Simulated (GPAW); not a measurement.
# As2S (I4_1/amd) in GPAW: notebook

Aim: see how the results for As2S move with the level of theory and the settings. Levels: PBEsol, PBEsol+D3, PBEsol+D3(BJ), PBEsol+D3(BJ)+ATM. Tasks: relaxation of cell and atoms.

All numbers are computed with GPAW 26.7.0; they aren't measurements. Logs are shortened: lines on timing, memory, paths and dates and some standing lists are left out, and cuts for length are marked. The log counts tension as positive stress, the text compression.

## (1) The structure

It takes space group I4_1/amd (No. 141, tetragonal). Conventional cell: a = 7.013 Å, b = 7.013 Å, c = 4.972 Å, α = 90.00°, β = 90.00°, γ = 90.00°. Around As (site symmetry 2/m) lie 2 S at 2.56 Å and 4 As at 2.77 Å. Around S (site symmetry -4m2) lie 4 As at 2.56 Å.

The cell comes from a database or a generator and needn't be the stable form of this composition.

## (2) Relaxation of cell and atoms, PBEsol

The input, run.py:

```python
from ase import Atoms
from ase.filters import FrechetCellFilter
from ase.io import write
from ase.optimize import BFGS
from gpaw import GPAW, PW, setup_paths

setup_paths.insert(0, '.')

atoms = Atoms(['As', 'As', 'As', 'As', 'S', 'S'],
              cell=[[-3.50648, 3.50648, 2.485919],
                    [3.50648, -3.50648, 2.485919],
                    [3.50648, 3.50648, -2.485919]],
              scaled_positions=[[0.875, 0.125, 0.25],
                                [0.875, 0.625, 0.75],
                                [0.375, 0.125, 0.25],
                                [0.875, 0.125, 0.75],
                                [0.25, 0.75, 0.5],
                                [0.5, 0.5, 0.0]],
              pbc=True)

calc = GPAW(mode=PW(600),
            xc='PBEsol',
            kpts={'size': (5, 5, 5), 'gamma': True},
            occupations={'name': 'fermi-dirac', 'width': 0.05},
            nbands=30,
            convergence={'density': 1e-05, 'forces': 0.0001},
            maxiter=150,
            txt='gpaw.txt')
atoms.calc = calc
opt = BFGS(FrechetCellFilter(atoms), trajectory='relax.traj', logfile='-')
done = opt.run(fmax=0.02, steps=60)
calc.write('gs.gpw')
write('result.traj', atoms)
print('Converged:', done)
print('Cell:', atoms.cell.cellpar().round(4))
print('Volume:', round(atoms.get_volume(), 4))
print(atoms.get_scaled_positions().round(5))
```

Potentials or basis: PAW data sets generated in the run's folder for this functional, pw.

On the command line:

```
> gpaw-setup -f PBEsol As S
> OMP_NUM_THREADS=1 python run.py
```

gpaw.txt:

```text
__  _  _
 | _ |_)|_||  |
 |__||  | ||/\| - 26.7.0

Input parameters:
  mode=PW(ecut=600.0),
  convergence={'density': 1e-05, 'forces': 0.0001},
  kpts=MonkhorstPack(size=(5, 5, 5), gamma=True),
  maxiter=150,
  nbands=30,
  occupations=Occupations(name='fermi-dirac', width=0.05),
  xc=XC(name='PBEsol')

Diagonalizing LCAO Hamiltonian
Converting LCAO to pw mode

          As   As As
            S
             As
                    S

Atoms  # Å, Bohr magnetons
|   | symbol |         x |        y |        z |    initial magnetic moments |
|---|--------|-----------|----------|----------|-----------------------------|
| 0 |     As | -1.753240 | 3.506480 | 1.864439 | ( 0.0000,  0.0000,  0.0000) |
| 1 |     As |  1.753240 | 3.506480 | 1.864439 | ( 0.0000,  0.0000,  0.0000) |
| 2 |     As |  0.000000 | 1.753240 | 0.621480 | ( 0.0000,  0.0000,  0.0000) |
| 3 |     As |  0.000000 | 5.259720 | 0.621480 | ( 0.0000,  0.0000,  0.0000) |
| 4 |      S |  3.506480 | 0.000000 | 1.242959 | ( 0.0000,  0.0000,  0.0000) |
| 5 |      S |  0.000000 | 0.000000 | 2.485919 | ( 0.0000,  0.0000,  0.0000) |
[... 195 lines left out ...]
|         12 |         3.212 |     2.000 |
|         13 |         3.820 |     2.000 |
[... 8 lines left out ...]
|         22 |        12.181 |     0.000 |
|         23 |        12.181 |     0.000 |
|        ... |               |           |
|         29 |        16.549 |     0.000 |

Gap: 0.085 eV
Transition (v -> c):
  (s=0, k=13, n=15, [0.40, 0.20, 0.20]) -> (s=0, k=5, n=16, [0.40, -0.40, 0.00])
Direct/indirect transitions are different
Direct gap: 0.412 eV
Transition at: (s=0, k=5, n=15, [0.40, -0.40, 0.00])

Stress tensor  # eV/Ang^3
|        x |         y |         z |
|----------|-----------|-----------|
| 0.020362 |  0.000000 |  0.000000 |
| 0.000000 |  0.020362 | -0.000000 |
| 0.000000 | -0.000000 |  0.017484 |

Forces  # eV/Ang
|        x |        y |        z |
|----------|----------|----------|
|  0.00000 | -0.00000 |  0.00001 |  # As   0
| -0.00000 | -0.00000 |  0.00001 |  # As   1
| -0.00000 |  0.00000 | -0.00001 |  # As   2
| -0.00000 | -0.00000 | -0.00001 |  # As   3
|  0.00000 |  0.00000 |  0.00000 |  # S    4
|  0.00000 | -0.00000 | -0.00000 |  # S    5

Interpolating wave functions to new cell

          As   As As
            S
             As
                    S

Atoms  # Å, Bohr magnetons
|   | symbol |         x |        y |        z |    initial magnetic moments |
|---|--------|-----------|----------|----------|-----------------------------|
| 0 |     As | -1.751509 | 3.503018 | 1.862858 | ( 0.0000,  0.0000,  0.0000) |
| 1 |     As |  1.751509 | 3.503018 | 1.862858 | ( 0.0000,  0.0000,  0.0000) |
| 2 |     As | -0.000000 | 1.751509 | 0.620953 | ( 0.0000,  0.0000,  0.0000) |
| 3 |     As | -0.000000 | 5.254527 | 0.620953 | ( 0.0000,  0.0000,  0.0000) |
| 4 |      S |  3.503018 | 0.000000 | 1.241906 | ( 0.0000,  0.0000,  0.0000) |
| 5 |      S | -0.000000 | 0.000000 | 2.483811 | ( 0.0000,  0.0000,  0.0000) |
[... 153 lines left out ...]
SCF iterations
|iter     | |      energy | eigst |  dens |force |
|---------|-|-------------|-------|-------|------|
|iter:   1| |  -29.093629 | -3.83 |       |      |
|iter:   2| |  -29.093525 | -5.92 | -2.62 |      |
|iter:   3| |  -29.092911c| -5.16 | -2.66 |      |
|iter:   4| |  -29.092887c| -6.26 | -3.40 |      |
|iter:   5| |  -29.092883c| -7.38 | -4.04 |      |
|iter:   6| |  -29.092884c| -8.15c| -4.28 |      |
|iter:   7| |  -29.092884c| -8.67c| -4.95 |      |
|iter:   8| |  -29.092884c| -9.41c| -5.61c|      |
|iter:   9| |  -29.092884c|-10.10c| -6.03c|-4.20c|

Converged in 9 steps
Energy contributions relative to reference atoms: (reference = -267518.170976)

Energy contributions:
  Kinetic:          26.884907
  Coulomb:         -27.894329
  Zero:              0.181203
  External:          0.000000
  Xc:              -28.261563
  Entropy:          -0.006206
  Spinorbit:         0.000000
  ----------------------------
  Free energy:     -29.095987
  Extrapolated:    -29.092884
[... 13 lines left out ...]
|         12 |         3.238 |     2.000 |
|         13 |         3.845 |     2.000 |
[... 8 lines left out ...]
|         22 |        12.237 |     0.000 |
|         23 |        12.237 |     0.000 |
|        ... |               |           |
|         29 |        16.604 |     0.000 |

Gap: 0.083 eV
Transition (v -> c):
  (s=0, k=13, n=15, [0.40, 0.20, 0.20]) -> (s=0, k=5, n=16, [0.40, -0.40, 0.00])
Direct/indirect transitions are different
Direct gap: 0.409 eV
Transition at: (s=0, k=5, n=15, [0.40, -0.40, 0.00])

Stress tensor  # eV/Ang^3
|        x |        y |        z |
|----------|----------|----------|
| 0.019129 | 0.000000 | 0.000000 |
| 0.000000 | 0.019129 | 0.000000 |
| 0.000000 | 0.000000 | 0.016024 |
[... 222 lines left out ...]
|         12 |         3.592 |     2.000 |
|         13 |         4.183 |     2.000 |
[... 8 lines left out ...]
|         22 |        13.001 |     0.000 |
|         23 |        13.001 |     0.000 |
|        ... |               |           |
|         29 |        17.362 |     0.000 |

No gap
No difference between direct/indirect transitions

Stress tensor  # eV/Ang^3
|         x |         y |         z |
|-----------|-----------|-----------|
|  0.000944 | -0.000000 |  0.000000 |
| -0.000000 |  0.000944 | -0.000000 |
|  0.000000 | -0.000000 | -0.005231 |

Forces  # eV/Ang
|        x |        y |        z |
|----------|----------|----------|
| -0.00004 | -0.00000 | -0.00005 |  # As   0
|  0.00004 |  0.00000 | -0.00005 |  # As   1
|  0.00000 | -0.00004 |  0.00005 |  # As   2
| -0.00000 |  0.00004 |  0.00005 |  # As   3
|  0.00000 | -0.00000 |  0.00000 |  # S    4
| -0.00000 |  0.00000 | -0.00000 |  # S    5
[... 209 lines left out ...]
|         12 |         3.577 |     2.000 |
|         13 |         4.167 |     2.000 |
[... 8 lines left out ...]
|         22 |        12.968 |     0.000 |
|         23 |        12.968 |     0.000 |
|        ... |               |           |
|         29 |        17.326 |     0.000 |

No gap
No difference between direct/indirect transitions

Stress tensor  # eV/Ang^3
|         x |         y |         z |
|-----------|-----------|-----------|
|  0.001769 | -0.000000 | -0.000000 |
| -0.000000 |  0.001769 |  0.000000 |
| -0.000000 |  0.000000 | -0.004102 |

Forces  # eV/Ang
|        x |        y |        z |
|----------|----------|----------|
| -0.00005 | -0.00000 | -0.00004 |  # As   0
|  0.00005 |  0.00000 | -0.00004 |  # As   1
| -0.00000 | -0.00005 |  0.00004 |  # As   2
| -0.00000 |  0.00005 |  0.00004 |  # As   3
|  0.00000 |  0.00000 |  0.00000 |  # S    4
|  0.00000 | -0.00000 | -0.00000 |  # S    5
[... 209 lines left out ...]
|         12 |         3.570 |     2.000 |
|         13 |         4.156 |     2.000 |
[... 8 lines left out ...]
|         22 |        12.950 |     0.000 |
|         23 |        12.950 |     0.000 |
|        ... |               |           |
|         29 |        17.049 |     0.000 |

No gap
No difference between direct/indirect transitions

Stress tensor  # eV/Ang^3
|         x |         y |         z |
|-----------|-----------|-----------|
|  0.002211 | -0.000000 |  0.000000 |
| -0.000000 |  0.002211 |  0.000000 |
|  0.000000 |  0.000000 | -0.003196 |

Forces  # eV/Ang
|        x |        y |        z |
|----------|----------|----------|
| -0.00003 | -0.00000 | -0.00003 |  # As   0
|  0.00003 |  0.00000 | -0.00003 |  # As   1
|  0.00000 | -0.00003 |  0.00003 |  # As   2
|  0.00000 |  0.00003 |  0.00003 |  # As   3
|  0.00000 |  0.00000 |  0.00000 |  # S    4
|  0.00000 |  0.00000 |  0.00000 |  # S    5
[... 210 lines left out ...]
|         12 |         3.566 |     2.000 |
|         13 |         4.134 |     2.000 |
[... 8 lines left out ...]
|         22 |        12.928 |     0.000 |
|         23 |        12.928 |     0.000 |
|        ... |               |           |
|         29 |        17.009 |     0.000 |

Gap: 0.063 eV
Transition (v -> c):
  (s=0, k=13, n=15, [0.40, 0.20, 0.20]) -> (s=0, k=5, n=16, [0.40, -0.40, 0.00])
Direct/indirect transitions are different
Direct gap: 0.365 eV
Transition at: (s=0, k=5, n=15, [0.40, -0.40, 0.00])

Stress tensor  # eV/Ang^3
|         x |         y |         z |
|-----------|-----------|-----------|
|  0.002716 | -0.000000 | -0.000000 |
| -0.000000 |  0.002716 |  0.000000 |
| -0.000000 |  0.000000 | -0.001003 |

Forces  # eV/Ang
|        x |        y |        z |
|----------|----------|----------|
|  0.00002 |  0.00000 |  0.00005 |  # As   0
| -0.00002 | -0.00000 |  0.00005 |  # As   1
|  0.00000 |  0.00002 | -0.00005 |  # As   2
|  0.00000 | -0.00002 | -0.00005 |  # As   3
|  0.00000 |  0.00000 | -0.00000 |  # S    4
|  0.00000 |  0.00000 |  0.00000 |  # S    5
[... 170 lines left out ...]
SCF iterations
|iter     | |      energy | eigst |  dens |force |
|---------|-|-------------|-------|-------|------|
|iter:   1| |  -29.135150 | -3.30 |       |      |
|iter:   2| |  -29.135072 | -5.93 | -2.53 |      |
|iter:   3| |  -29.134581c| -5.20 | -2.56 |      |
|iter:   4| |  -29.134573c| -6.54 | -3.27 |      |
|iter:   5| |  -29.134574c| -7.95c| -3.99 |      |
|iter:   6| |  -29.134574c| -7.50c| -4.37 |      |
|iter:   7| |  -29.134574c| -8.26c| -4.78 |      |
|iter:   8| |  -29.134574c| -9.32c| -5.48c|      |
|iter:   9| |  -29.134574c|-10.17c| -5.93c|-5.06c|

Converged in 9 steps
Energy contributions relative to reference atoms: (reference = -267518.170976)

Energy contributions:
  Kinetic:          36.496018
  Coulomb:         -35.515622
  Zero:              0.166954
  External:          0.000000
  Xc:              -30.278709
  Entropy:          -0.006429
  Spinorbit:         0.000000
  ----------------------------
  Free energy:     -29.137788
  Extrapolated:    -29.134574
[... 13 lines left out ...]
|         12 |         3.582 |     2.000 |
|         13 |         4.123 |     2.000 |
[... 8 lines left out ...]
|         22 |        12.943 |     0.000 |
|         23 |        12.943 |     0.000 |
|        ... |               |           |
|         29 |        17.008 |     0.000 |

Gap: 0.068 eV
Transition (v -> c):
  (s=0, k=13, n=15, [0.40, 0.20, 0.20]) -> (s=0, k=5, n=16, [0.40, -0.40, 0.00])
Direct/indirect transitions are different
Direct gap: 0.358 eV
Transition at: (s=0, k=5, n=15, [0.40, -0.40, 0.00])

Stress tensor  # eV/Ang^3
|         x |         y |         z |
|-----------|-----------|-----------|
|  0.002278 | -0.000000 |  0.000000 |
| -0.000000 |  0.002278 | -0.000000 |
|  0.000000 | -0.000000 |  0.000666 |

Forces  # eV/Ang
|        x |        y |        z |
|----------|----------|----------|
|  0.00009 |  0.00000 |  0.00009 |  # As   0
| -0.00009 | -0.00000 |  0.00009 |  # As   1
| -0.00000 |  0.00009 | -0.00009 |  # As   2
| -0.00000 | -0.00009 | -0.00009 |  # As   3
|  0.00000 | -0.00000 | -0.00000 |  # S    4
|  0.00000 |  0.00000 |  0.00000 |  # S    5
[... 210 lines left out ...]
|         12 |         3.614 |     2.000 |
|         13 |         4.131 |     2.000 |
[... 8 lines left out ...]
|         22 |        12.992 |     0.000 |
|         23 |        12.992 |     0.000 |
|        ... |               |           |
|         29 |        17.034 |     0.000 |

Gap: 0.071 eV
Transition (v -> c):
  (s=0, k=13, n=15, [0.40, 0.20, 0.20]) -> (s=0, k=5, n=16, [0.40, -0.40, 0.00])
Direct/indirect transitions are different
Direct gap: 0.351 eV
Transition at: (s=0, k=5, n=15, [0.40, -0.40, 0.00])

Stress tensor  # eV/Ang^3
|         x |         y |        z |
|-----------|-----------|----------|
|  0.000981 | -0.000000 | 0.000000 |
| -0.000000 |  0.000981 | 0.000000 |
|  0.000000 |  0.000000 | 0.000982 |

Forces  # eV/Ang
|        x |        y |        z |
|----------|----------|----------|
|  0.00012 |  0.00000 |  0.00013 |  # As   0
| -0.00012 | -0.00000 |  0.00013 |  # As   1
| -0.00000 |  0.00012 | -0.00013 |  # As   2
|  0.00000 | -0.00012 | -0.00013 |  # As   3
|  0.00000 |  0.00000 |  0.00000 |  # S    4
|  0.00000 |  0.00000 |  0.00000 |  # S    5

# Writing to gs.gpw (mode='')
```

It took 4.6 min on 1 thread of Arm Neoverse V1, shared host; peak memory 0.28 GiB.

What came out:

- Free energy: -29.1382 eV
- Relaxed volume: 19.61 Å³/atom
- Relaxed cell: a = 5.468 Å, b = 5.468 Å, c = 5.468 Å, α = 101.82°, β = 101.82°, γ = 126.17°
- Space group after relaxing (to 0.05 Å): I4_1/amd (No. 141)
- Energy gained by relaxing: 8.1 meV/atom
- Ionic steps: 8
- Pressure after relaxing: -0.2 GPa
- Band gap on the k mesh: 0.07 eV, indirect (least direct gap 0.35 eV)

Step by step:
| step | energy change (eV) | largest force (eV/Å) | pressure (GPa) | volume (Å³) |
| --- | --- | --- | --- | --- |
| 1 | 0.0000 | 0.0000 | -3.11 | 122.26 |
| 2 | -0.0064 | 0.0000 | -2.90 | 121.92 |
| 3 | -0.0459 | 0.0001 | 0.18 | 117.38 |
| 4 | -0.0462 | 0.0001 | 0.03 | 117.57 |
| 5 | -0.0464 | 0.0000 | -0.07 | 117.69 |
| 6 | -0.0473 | 0.0001 | -0.24 | 117.88 |
| 7 | -0.0481 | 0.0001 | -0.28 | 117.88 |
| 8 | -0.0485 | 0.0002 | -0.16 | 117.66 |

Final structure:
```xyz
6
Lattice="-3.4475 3.4475 2.4750 3.4475 -3.4475 2.4750 3.4475 3.4475 -2.4750" Properties=species:S:1:pos:R:3 pbc="T T T"
As   -1.7238    3.4475    1.8562
As    1.7238    3.4475    1.8562
As    0.0000    1.7237    0.6188
As    0.0000    5.1713    0.6188
S     3.4475    0.0000    1.2375
S     0.0000    0.0000    2.4750
```

Caveat: the real-space grid changes only in steps as the cell moves; an odd mesh through Γ misses points on the zone boundary, where band edges often lie.

[end of part 1 of 2]
